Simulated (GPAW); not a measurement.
Runs of GPAW 26.7.0 on HfMoC2. The structure is tetragonal, space group P4/mmm (No. 123). The conventional cell has a = 3.191 Å, b = 3.191 Å, c = 4.485 Å, α = 90.00°, β = 90.00°, γ = 90.00°. Around Hf (site symmetry 4/mmm) lie 6 C at 2.24 to 2.26 Å. Mo (site symmetry 4/mmm) is surrounded by 6 C at 2.24 to 2.26 Å. Around C (site symmetry 4/mmm) lie 2 Mo at 2.24 Å and 4 Hf at 2.26 Å. Around C (site symmetry 4/mmm) lie 2 Hf at 2.24 Å and 4 Mo at 2.26 Å. The cell comes from a database or a generator and needn't be the stable form of this composition.

```tsv
task	level	potentials or basis	cell	k mesh	optimizer	fmax	max steps	convergence	band path	gap on the mesh (eV)	pressure (GPa)	V0 of scaled cells (Å³/atom)	relaxed volume (Å³/atom)	B0 (GPa)
relaxation of cell and atoms	PBEsol	PAW data sets generated in the run's folder for this functional, pw	relaxed	6 × 6 × 5	BFGS	0.02 eV/Å	60	density=1e-05 forces=0.0001	-	none	0.2	-	11.11	-
relaxation of cell and atoms	PBEsol+D4	PAW data sets generated in the run's folder for this functional, pw	relaxed	6 × 6 × 5	BFGS	0.02 eV/Å	60	density=1e-05 forces=0.0001	-	none	0.0	-	11.01	-
single point	PBE	GPAW PAW data sets (gpaw-data 1.2.1), pw	as given	8 × 8 × 6	-	-	-	-	-	none	-0.4	-	-	-
band structure	PBEsol	PAW data sets generated in the run's folder for this functional, pw	as given	7 × 7 × 5	-	-	-	-	GXMGZRAZ,XR,MA	-	-8.0	-	-	-
equation of state	PBE	GPAW PAW data sets (gpaw-data 1.2.1), pw	as given	7 × 7 × 5	-	-	-	-	-	-	-	11.41	-	278
band structure	LDA	the program's PAW data sets (release 1.2.1) made for this functional, pw	as given	7 × 7 × 5	-	-	-	-	GXMGZRAZ,XR,MA	-	-14.3	-	-	-
relaxation of cell and atoms	PBEsol+D3	PAW data sets generated in the run's folder for this functional, pw	relaxed	6 × 6 × 5	BFGS	0.02 eV/Å	60	density=1e-05 forces=0.0001	-	none	0.0	-	10.98	-
equation of state	PBE	GPAW PAW data sets (gpaw-data 1.2.1), pw	as given	8 × 8 × 6	-	-	-	-	-	-	-	11.41	-	(b)
equation of state	LDA	the program's PAW data sets (release 1.2.1) made for this functional, pw	as given	7 × 7 × 5	-	-	-	-	-	-	-	10.87	-	314
relaxation of cell and atoms	PBEsol+D3(BJ)	PAW data sets generated in the run's folder for this functional, pw	relaxed	6 × 6 × 5	BFGS	0.02 eV/Å	60	density=1e-05 forces=0.0001	-	none	0.0	-	(c)	-
relaxation of cell and atoms	PBEsol+D3(BJ)+ATM	PAW data sets generated in the run's folder for this functional, pw	relaxed	6 × 6 × 5	BFGS	0.02 eV/Å	60	density=1e-05 forces=0.0001	-	none	0.0	-	(a)	-
band structure	PBE	GPAW PAW data sets (gpaw-data 1.2.1), pw	as given	7 × 7 × 5	-	-	-	-	GXMGZRAZ,XR,MA	-	-0.4	-	-	-
```

Alike in all rows: no spin polarisation; cutoff (eV) 800; smearing fermi-dirac 0.05 eV.

Task: Fill in the values left out.

Result: (a) 10.95; (b) 279; (c) 10.90.

Caveats: the real-space grid changes only in steps as the cell moves (some runs); pairwise dispersion overbinds metals, which lowers pressure and volume (some runs); the cell was scaled at fixed shape and fractional positions, which overstates the stiffness of a crystal with free parameters, most of all of layers and chains (some runs).

A k mesh can miss the band edges, and the runs leave out spin-orbit coupling on Hf, Mo.

A gap of «none» marks a metal or a gap under the smearing width.

Not every run made on this cell is shown here.

Time and hardware: 12 timed runs behind this (inputs of 4 atoms) took 53 s to 9.7 min of wall time each (median 2.6 min), on one thread of various Arm Neoverse and Intel Xeon processors. Among them: PBE single point, 53 s; LDA band structure, 87 s; PBEsol cell relaxation, 2 min; PBEsol+D3(BJ) cell relaxation, 2.6 min; PBEsol+D3 cell relaxation, 3.4 min; PBE equation of state (2 runs), 6.7 to 9.7 min each. The times give a sense of scale, and aren't a controlled comparison. The hosts were shared with other jobs.
